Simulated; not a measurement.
# AlCo3: energy and stress against strain, part 2 of 3

Aim: for AlCo3, strain the cell along the Voigt pattern (0, 1, 0, 0, 0, 0).

DFT PBEsol, scalar-relativistic, plane waves, PAW.

## 4. Point ε = -0.0200

input.yaml reads:

```yaml
crystal:
  lattice:
    - [5.001154666, 0.0, 0.0]
    - [-2.500577333, 4.2445044492, 0.0]
    - [0.0, 0.0, 4.0428450154]
  atoms:
    - { symbol: Al, position: [0.6666666667, 0.3333333333, 0.25] }
    - { symbol: Al, position: [0.3333333333, 0.6666666667, 0.75] }
    - { symbol: Co, position: [0.1651963158, 0.3303926316, 0.25], spin: 1.42 }
    - { symbol: Co, position: [0.6696073684, 0.8348036842, 0.25], spin: 1.42 }
    - { symbol: Co, position: [0.1651963158, 0.8348036842, 0.25], spin: 1.42 }
    - { symbol: Co, position: [0.8348036842, 0.6696073684, 0.75], spin: 1.42 }
    - { symbol: Co, position: [0.3303926316, 0.1651963158, 0.75], spin: 1.42 }
    - { symbol: Co, position: [0.8348036842, 0.1651963158, 0.75], spin: 1.42 }
basis:
  ecutwfc: 420
kpoints:
  mp_grid: { grid: [12, 12, 10] }
hamiltonian:
  xc: pbesol
scf:
  occupations: { method: gaussian, width: 0.15 }
output:
  forces: true
  stress: true
  eigenvalues: true
  populations: true
magnetization:
  spin_polarized: true
```

Run with:

```sh
$ dft run input.yaml --threads 2 --pin off --max-ram 5120MiB --backend cpu --events-out ev --progress --plain --runs-dir out
```

The log of the run:

```text
Warning: RAYON_NUM_THREADS=2 ignored (pool sized by the plan → 2); use --threads N
Engine: dft, aarch64-unknown-linux-gnu
Pseudopotentials: kind: paw
Pseudopotential: Al, paw, valence charge 3, recommended cutoff 420 eV (normal), Al.paw
Pseudopotential: Co, paw, valence charge 17, recommended cutoff 420 eV (normal), Co.paw
Functional definition: PBEsol
  exchange = pbesol_x
  correlation = pbesol_c
Crystal: 8 atoms, lattice volume = 85.819 Å³
Basis set: ecut = 420 eV, 1679 PW (Γ), exchange–correlation on 72×72×60 points (8 copies of the dense FFT grid, shifted against one another)
Bands: 70, of which v1, the nominal top of the filled ones, is band 54 counted from 1 (53 counted from 0)
Symmetry: 8 space group operations
Space group: Cmcm (ITA 63), of the structure as read, at distance tolerance 4.4e-5 Å
Magnetic group: BNS 63.457 (UNI 555), of the structure as read, at distance tolerance 4.4e-5 Å
k-points: 258 of 1440
Non-local potential: Al, projectors of the file, l = 0: 2, l = 1: 2, l = 2: 1
Non-local potential: Co, projectors of the file, l = 0: 3, l = 1: 2, l = 2: 3, l = 3: 1
PAW form: soft (Blöchl's): semilocal exchange-correlation on the pseudo side does not see the compensation charge
PAW frozen core: Al, regenerated for the run's functional, and the local potential with it (the file was generated under x = pbe(κ = 0.804, μ = 0.2195149727645171), c = pbe(β = 0.06672455060314922))
PAW frozen core: Co, regenerated for the run's functional, and the local potential with it (the file was generated under x = pbe(κ = 0.804, μ = 0.2195149727645171), c = pbe(β = 0.06672455060314922))
PAW one-centre angular grid: Al, 110 points (default); XC on 64 Gauss nodes
PAW one-centre angular grid: Co, 590 points (default); XC on 64 Gauss nodes
Initial density: superposition of atomic densities (chi_scale 0.1, normalization cell)
Starting moments: Σ|m| = 8.52 μB on 6 of 8 sites
Initial wavefunctions: pseudopotential atomic-orbital guess
Functional: x = pbesol(κ = 0.804, μ = 0.12345679012345678), c = pbesol(β = 0.046)
SCF iter   1: F=—  HF=-31606.647034 eV  |F-HF|=—  |Δ(HF+E_count)|=         —  Δρ=8.10e-2 (↑6.16e-2 ↓8.10e-2)  dr2=9.90e0  dr2_m=1.46e-1  M=7.712 μB ∫|m|=8.156 μB  β_m=0.30  ethr=3.10e-3  ⟨swp⟩=5.3  Hψ=126657  notcnv=0  defer=309
Mixer restart at iter 1: flushing history
preconditioner: auto → Kerker (q_TF=auto, 2.835 Å⁻¹)  [metal: Δε(μ)=0.001 eV  Ē_g=7.107 eV  σ=0.150 eV  W_gap=0.00  n_scr=26 (ndim 8)  ℏωp=31.0 eV  f_vac=0.000  D(μ)=10.89/eV (n_scr^D=150)]
spin=Collinear: Kerker preconditioning applied to the charge; magnetization (m = ρ↑ − ρ↓) channel mixes plain (no charge-response kernel on spin).
SCF iter   2: F=—  HF=-31602.978307 eV  |F-HF|=—  |Δ(HF+E_count)|=    3.67e0  Δρ=2.91e-2 (↑1.66e-2 ↓2.91e-2)  dr2=5.56e-1  dr2_m=3.02e-1  M=8.062 μB ∫|m|=8.596 μB  β_m=0.33  ethr=3.10e-3  ⟨swp⟩=2.0  Hψ=59689  notcnv=0  defer=3391
SCF iter   3: F=—  HF=-31605.084713 eV  |F-HF|=—  |Δ(HF+E_count)|=    2.11e0  Δρ=1.84e-2 (↑1.84e-2 ↓1.08e-2)  dr2=4.70e-1  dr2_m=8.18e-2  M=7.848 μB ∫|m|=8.453 μB  β_m=0.55  ethr=5.15e-4  ⟨swp⟩=2.0  Hψ=41181  notcnv=0  defer=3356
SCF iter   4: F=—  HF=-31607.758496 eV  |F-HF|=—  |Δ(HF+E_count)|=    2.67e0  Δρ=1.77e-2 (↑1.77e-2 ↓1.47e-2)  dr2=8.50e-1  dr2_m=7.09e-3  M=7.556 μB ∫|m|=8.224 μB  β_m=0.59  ethr=4.36e-4  ⟨swp⟩=2.0  Hψ=53901  notcnv=0  defer=3369
SCF iter   5: F=—  HF=-31608.642260 eV  |F-HF|=—  |Δ(HF+E_count)|=   8.84e-1  Δρ=6.29e-3 (↑3.11e-3 ↓6.29e-3)  dr2=6.27e-2  dr2_m=6.12e-3  M=7.383 μB ∫|m|=8.061 μB  β_m=0.89  ethr=4.36e-4  ⟨swp⟩=2.0  Hψ=59503  notcnv=0  defer=3323
SCF iter   6: F=—  HF=-31608.683784 eV  |F-HF|=—  |Δ(HF+E_count)|=         —  Δρ=5.44e-3 (↑5.08e-3 ↓5.44e-3)  dr2=5.18e-2  dr2_m=1.10e-4  M=7.318 μB ∫|m|=8.037 μB  β_m=0.89  ethr=5.80e-5  ⟨swp⟩=2.0  Hψ=64108  notcnv=0  defer=3442
Mixer restart at iter 6: flushing history
SCF iter   7: F=—  HF=-31608.697122 eV  |F-HF|=—  |Δ(HF+E_count)|=   1.33e-2  Δρ=7.26e-3 (↑7.21e-3 ↓7.26e-3)  dr2=9.31e-2  dr2_m=5.67e-4  M=7.331 μB ∫|m|=8.053 μB  β_m=0.52  ethr=4.79e-5  ⟨swp⟩=2.0  Hψ=71962  notcnv=0  defer=3481
SCF iter   8: F=—  HF=-31608.678792 eV  |F-HF|=—  |Δ(HF+E_count)|=   1.83e-2  Δρ=1.61e-3 (↑1.61e-3 ↓1.27e-3)  dr2=3.17e-3  dr2_m=6.63e-5  M=7.328 μB ∫|m|=8.049 μB  β_m=0.73  ethr=4.79e-5  ⟨swp⟩=2.0  Hψ=60834  notcnv=0  defer=3342
SCF iter   9: F=—  HF=-31608.677812 eV  |F-HF|=—  |Δ(HF+E_count)|=   9.81e-4  Δρ=5.14e-4 (↑4.03e-4 ↓5.14e-4)  dr2=4.47e-4  dr2_m=4.11e-6  M=7.327 μB ∫|m|=8.048 μB  β_m=0.63  ethr=2.93e-6  ⟨swp⟩=2.0  Hψ=63595  notcnv=0  defer=3336
SCF iter  10: F=—  HF=-31608.677749 eV  |F-HF|=—  |Δ(HF+E_count)|=   6.23e-5  Δρ=2.85e-4 (↑2.85e-4 ↓2.14e-4)  dr2=1.11e-4  dr2_m=1.69e-6  M=7.327 μB ∫|m|=8.049 μB  β_m=0.78  ethr=4.14e-7  ⟨swp⟩=2.2  Hψ=55143  notcnv=0  defer=3336
SCF iter  11: F=—  HF=-31608.677740 eV  |F-HF|=—  |Δ(HF+E_count)|=   8.77e-6  Δρ=5.51e-5 (↑5.51e-5 ↓4.68e-5)  dr2=7.90e-6  dr2_m=6.71e-8  M=7.327 μB ∫|m|=8.049 μB  β_m=0.89  ethr=1.02e-7  ⟨swp⟩=2.0  Hψ=48416  notcnv=0  defer=3338
SCF iter  12: F=—  HF=-31608.677726 eV  |F-HF|=—  |Δ(HF+E_count)|=   1.41e-5  Δρ=3.40e-5 (↑2.21e-5 ↓3.40e-5)  dr2=1.66e-6  dr2_m=3.81e-8  M=7.327 μB ∫|m|=8.049 μB  β_m=0.93  ethr=7.32e-9  ⟨swp⟩=2.3  Hψ=54489  notcnv=0  defer=3342
SCF iter  13: F=—  HF=-31608.677726 eV  |F-HF|=—  |Δ(HF+E_count)|=   1.55e-7  Δρ=1.34e-5 (↑5.77e-6 ↓1.34e-5)  dr2=1.88e-7  dr2_m=1.41e-8  M=7.327 μB ∫|m|=8.049 μB  β_m=0.96  ethr=1.53e-9  ⟨swp⟩=2.1  Hψ=47425  notcnv=0  defer=3342
SCF iter  14: F=—  HF=-31608.677726 eV  |F-HF|=—  |Δ(HF+E_count)|=   9.58e-9  Δρ=8.07e-6 (↑3.68e-6 ↓8.07e-6)  dr2=8.79e-8  dr2_m=4.14e-9  M=7.327 μB ∫|m|=8.049 μB  β_m=0.98  ethr=1.74e-10  ⟨swp⟩=1.0  Hψ=36133  notcnv=0  defer=3342
SCF iter  15: F=—  HF=-31608.677726 eV  |F-HF|=—  |Δ(HF+E_count)|=   8.93e-9  Δρ=3.43e-6 (↑9.19e-7 ↓3.43e-6)  dr2=1.12e-8  dr2_m=1.31e-9  M=7.327 μB ∫|m|=8.049 μB  β_m=0.99  ethr=8.14e-11  ⟨swp⟩=2.0  Hψ=46880  notcnv=0  defer=3342
SCF iter  16: F=-31608.677726 eV  HF=-31608.677726 eV  |F-HF|=1.91e-8  |Δ(HF+E_count)|=   1.52e-9  Δρ=4.45e-6 (↑1.03e-6 ↓4.45e-6)  dr2=2.20e-8  dr2_m=2.32e-9  M=7.327 μB ∫|m|=8.049 μB  ethr=1.03e-11  ⟨swp⟩=7.4  Hψ=123962  notcnv=0
SCF 1 converged in 16 iterations: F = -31608.677726 eV  dr2 = 2.20e-8
SCF converged after 16 iterations
Magnetization: 7.3272 μB (57.6636 up, 50.3364 down)
Absolute magnetization: 8.0493 μB (∫|ρ↑−ρ↓|, with the PAW one-centre terms)
Spin contamination: 0.1024 ħ² per cell (⟨S²⟩ above its minimum at these occupations)
Per-site moments (μB) at R_I (Å): [(-0.05589599057990719, 1.015977085199603), (-0.055895990579907025, 1.015977085199603), (1.2974801424854177, 1.0070913517515077), (1.2637623278787318, 1.0070913517515079), (1.2637623278787322, 1.0070913517515077), (1.2974801424854174, 1.0070913517515077), (1.2637623278787309, 1.0070913517515079), (1.2637623278787316, 1.0070913517515077)]
Free energy (F): -31608.677726 eV
Harris-Foulkes:  -31608.677726 eV  (|F-HF|=1.91e-8)
Internal energy: -31608.572297 eV  (E = F + TS)
E sigma→0 (E₀):  -31608.625012 eV
Entropy (-TS):   -0.105429 eV (-13.179 meV/atom)
Fermi energy:    17.182359 eV
--- Per-component energies (eV) ---
  E_band       = -1534.360170
  E_kinetic    = 2791.610827
  E_local      = -19676.184224  (includes V_loc(G=0)·N_el)
  E_nonlocal   = 2760.205731
  E_hartree    = 8413.059000
  E_xc         = -1032.934981
  E_vxc        = -1295.370395  (∫ρ·V_xc dr)
  E_paw        = -9811.080388  (= ΣΔE_a)
  E_vpaw       = -2940.741715  (= ΣTr[D̂ρ^β])
  E_aug_tail   = 0.000339  (compensation charges beyond the density's cutoff)
  E_ewald      = -15054.417395
  E_core_change = 1.168793  (= ΣΔE_core)
  E_smearing   = -0.105429  (= −TS)
  E_closure    = 0.000000  (closes the sum)
  Σ components = -31608.677726   (vs F -31608.677726, Δ=0.00e0)
--- Forces (eV/Å), atoms counted from 1 ---
  atom   1  Al    -0.00000000    -0.06363005     0.00000000
  atom   2  Al     0.00000000     0.06363005     0.00000000
  atom   3  Co     0.00000000    -0.00837183     0.00000000
  atom   4  Co    -0.01492036    -0.06554970     0.00000000
  atom   5  Co     0.01492036    -0.06554970     0.00000000
  atom   6  Co    -0.00000000     0.00837183     0.00000000
  atom   7  Co     0.01492036     0.06554970     0.00000000
  atom   8  Co    -0.01492036     0.06554970     0.00000000
  max |Σ_I F_I| component: 3.47e-18 eV/Å
--- Stress (GPa, compression-positive) ---
        3.786985      -0.000000       0.000000
       -0.000000       7.373441       0.000000
        0.000000       0.000000       2.705501
  P = ⅓ Tr σ = 4.6220 GPa (46.220 kbar)
--- Band table (eV; the first three rows and the last of 516) ---
  k-point 0 ↑: bands = ["-78.2507", "-78.2293", "-78.1929", "-78.1895", "-78.1889", "-78.1718", "-41.8228", "-41.8068", "-41.7702", "-41.7223", "-41.7132", "-41.6610", "-41.6531", "-41.6366", "-41.6203", "-41.6090", "-41.5912", "-41.5642", "-41.5321", "-41.5310", "-41.5294", "-41.4936", "-41.4887", "-41.4405", "6.7392", "11.0568", "12.3900", "12.6068", "12.6190", "12.6328", "12.6681", "13.0287", "13.0648", "13.4740", "13.5149", "13.5718", "13.6307", "14.2925", "14.5364", "14.5785", "14.6221", "14.7159", "14.8686", "14.9840", "15.3983", "15.6570", "15.6958", "15.7327", "15.8082", "15.9287", "15.9296", "15.9480", "15.9518", "16.7590", "16.8587", "16.8815", "17.0078", "17.8003", "17.8775", "18.2088", "19.2384", "19.3925", "21.3159", "23.7023", "24.9107", "24.9340", "25.0670", "25.1077", "26.2923", "26.3579"]
  k-point 1 ↑: bands = ["-78.2499", "-78.2294", "-78.1924", "-78.1898", "-78.1894", "-78.1723", "-41.8224", "-41.8069", "-41.7657", "-41.7244", "-41.7185", "-41.6668", "-41.6457", "-41.6449", "-41.6163", "-41.6038", "-41.5895", "-41.5694", "-41.5306", "-41.5305", "-41.5279", "-41.4926", "-41.4880", "-41.4424", "6.8353", "10.9820", "12.5095", "12.5445", "12.5469", "12.6233", "12.6688", "13.0349", "13.0757", "13.5054", "13.5331", "13.5644", "13.5788", "14.0313", "14.6349", "14.7855", "14.8628", "14.8825", "14.8834", "14.9715", "15.1285", "15.6345", "15.6586", "15.6753", "15.7257", "15.9349", "15.9591", "15.9928", "16.0219", "16.7223", "16.7910", "16.8829", "17.0046", "17.7131", "17.7867", "18.2313", "19.1719", "19.3200", "21.7997", "23.4369", "24.2731", "24.4233", "24.4677", "24.6353", "25.7667", "27.0287"]
  k-point 2 ↑: bands = ["-78.2475", "-78.2297", "-78.1909", "-78.1907", "-78.1906", "-78.1738", "-41.8211", "-41.8077", "-41.7524", "-41.7285", "-41.7277", "-41.6809", "-41.6635", "-41.6276", "-41.6071", "-41.5965", "-41.5863", "-41.5842", "-41.5290", "-41.5264", "-41.5234", "-41.4902", "-41.4866", "-41.4478", "7.1204", "10.7728", "12.2450", "12.3683", "12.6363", "12.6775", "12.8497", "13.0146", "13.0703", "13.4430", "13.4938", "13.6879", "13.7454", "13.8185", "14.6389", "14.7712", "14.8652", "14.9620", "15.1897", "15.2736", "15.2769", "15.5377", "15.5724", "15.6069", "15.6184", "15.9562", "15.9830", "16.0908", "16.1266", "16.5951", "16.6714", "16.8919", "16.9949", "17.4555", "17.5194", "18.2173", "18.9568", "19.0882", "22.9121", "22.9960", "23.3843", "23.5460", "23.6647", "23.8540", "24.7802", "28.1385"]
  k-point 257 ↓: bands = ["-76.7060", "-76.7060", "-76.6951", "-76.6951", "-76.6837", "-76.6837", "-40.2650", "-40.2650", "-40.2594", "-40.2594", "-40.2271", "-40.2271", "-40.1538", "-40.1538", "-40.1359", "-40.1359", "-40.1053", "-40.1053", "-40.0851", "-40.0851", "-40.0662", "-40.0662", "-40.0492", "-40.0492", "10.2264", "10.2264", "11.6400", "11.6400", "12.5233", "12.5233", "13.8642", "13.8642", "14.7074", "14.7074", "14.8091", "14.8091", "14.9154", "14.9154", "15.0995", "15.0995", "15.6642", "15.6642", "15.7784", "15.7784", "16.3128", "16.3128", "16.6651", "16.6651", "16.9661", "16.9661", "17.3146", "17.3146", "17.4274", "17.4274", "17.7252", "17.7252", "18.0090", "18.0090", "18.2067", "18.2067", "20.6889", "20.6889", "23.2754", "23.2754", "25.1139", "25.1139", "26.7020", "26.7020", "27.8626", "27.8626"]
--- Löwdin populations: 8 sites ---
  site symbol       q [e]    m [muB]
     0     Al      3.6634    -0.1330
     1     Al      3.6634    -0.1330
     2     Co     16.6041     1.3061
     3     Co     16.6109     1.2728
     4     Co     16.6109     1.2728
     5     Co     16.6041     1.3061
     6     Co     16.6109     1.2728
     7     Co     16.6109     1.2728
  spilling = 0.009458 (of n_electrons = 108.000000)
```

Wall time 2.9 min (2 threads of Arm Neoverse V2, shared host); peak memory 2 GiB.

By site:

```tsv
atom	moment in the atom's sphere (μB)	Löwdin electrons
Al1	-0.06	3.66
Al2	-0.06	3.66
Co3	1.30	16.60
Co4	1.26	16.61
Co5	1.26	16.61
Co6	1.30	16.60
Co7	1.26	16.61
Co8	1.26	16.61
```

The Löwdin counts miss 1.02 of the 108 electrons, which the atomic orbitals do not span, so they are no charges.

[end of part 2 of 3]
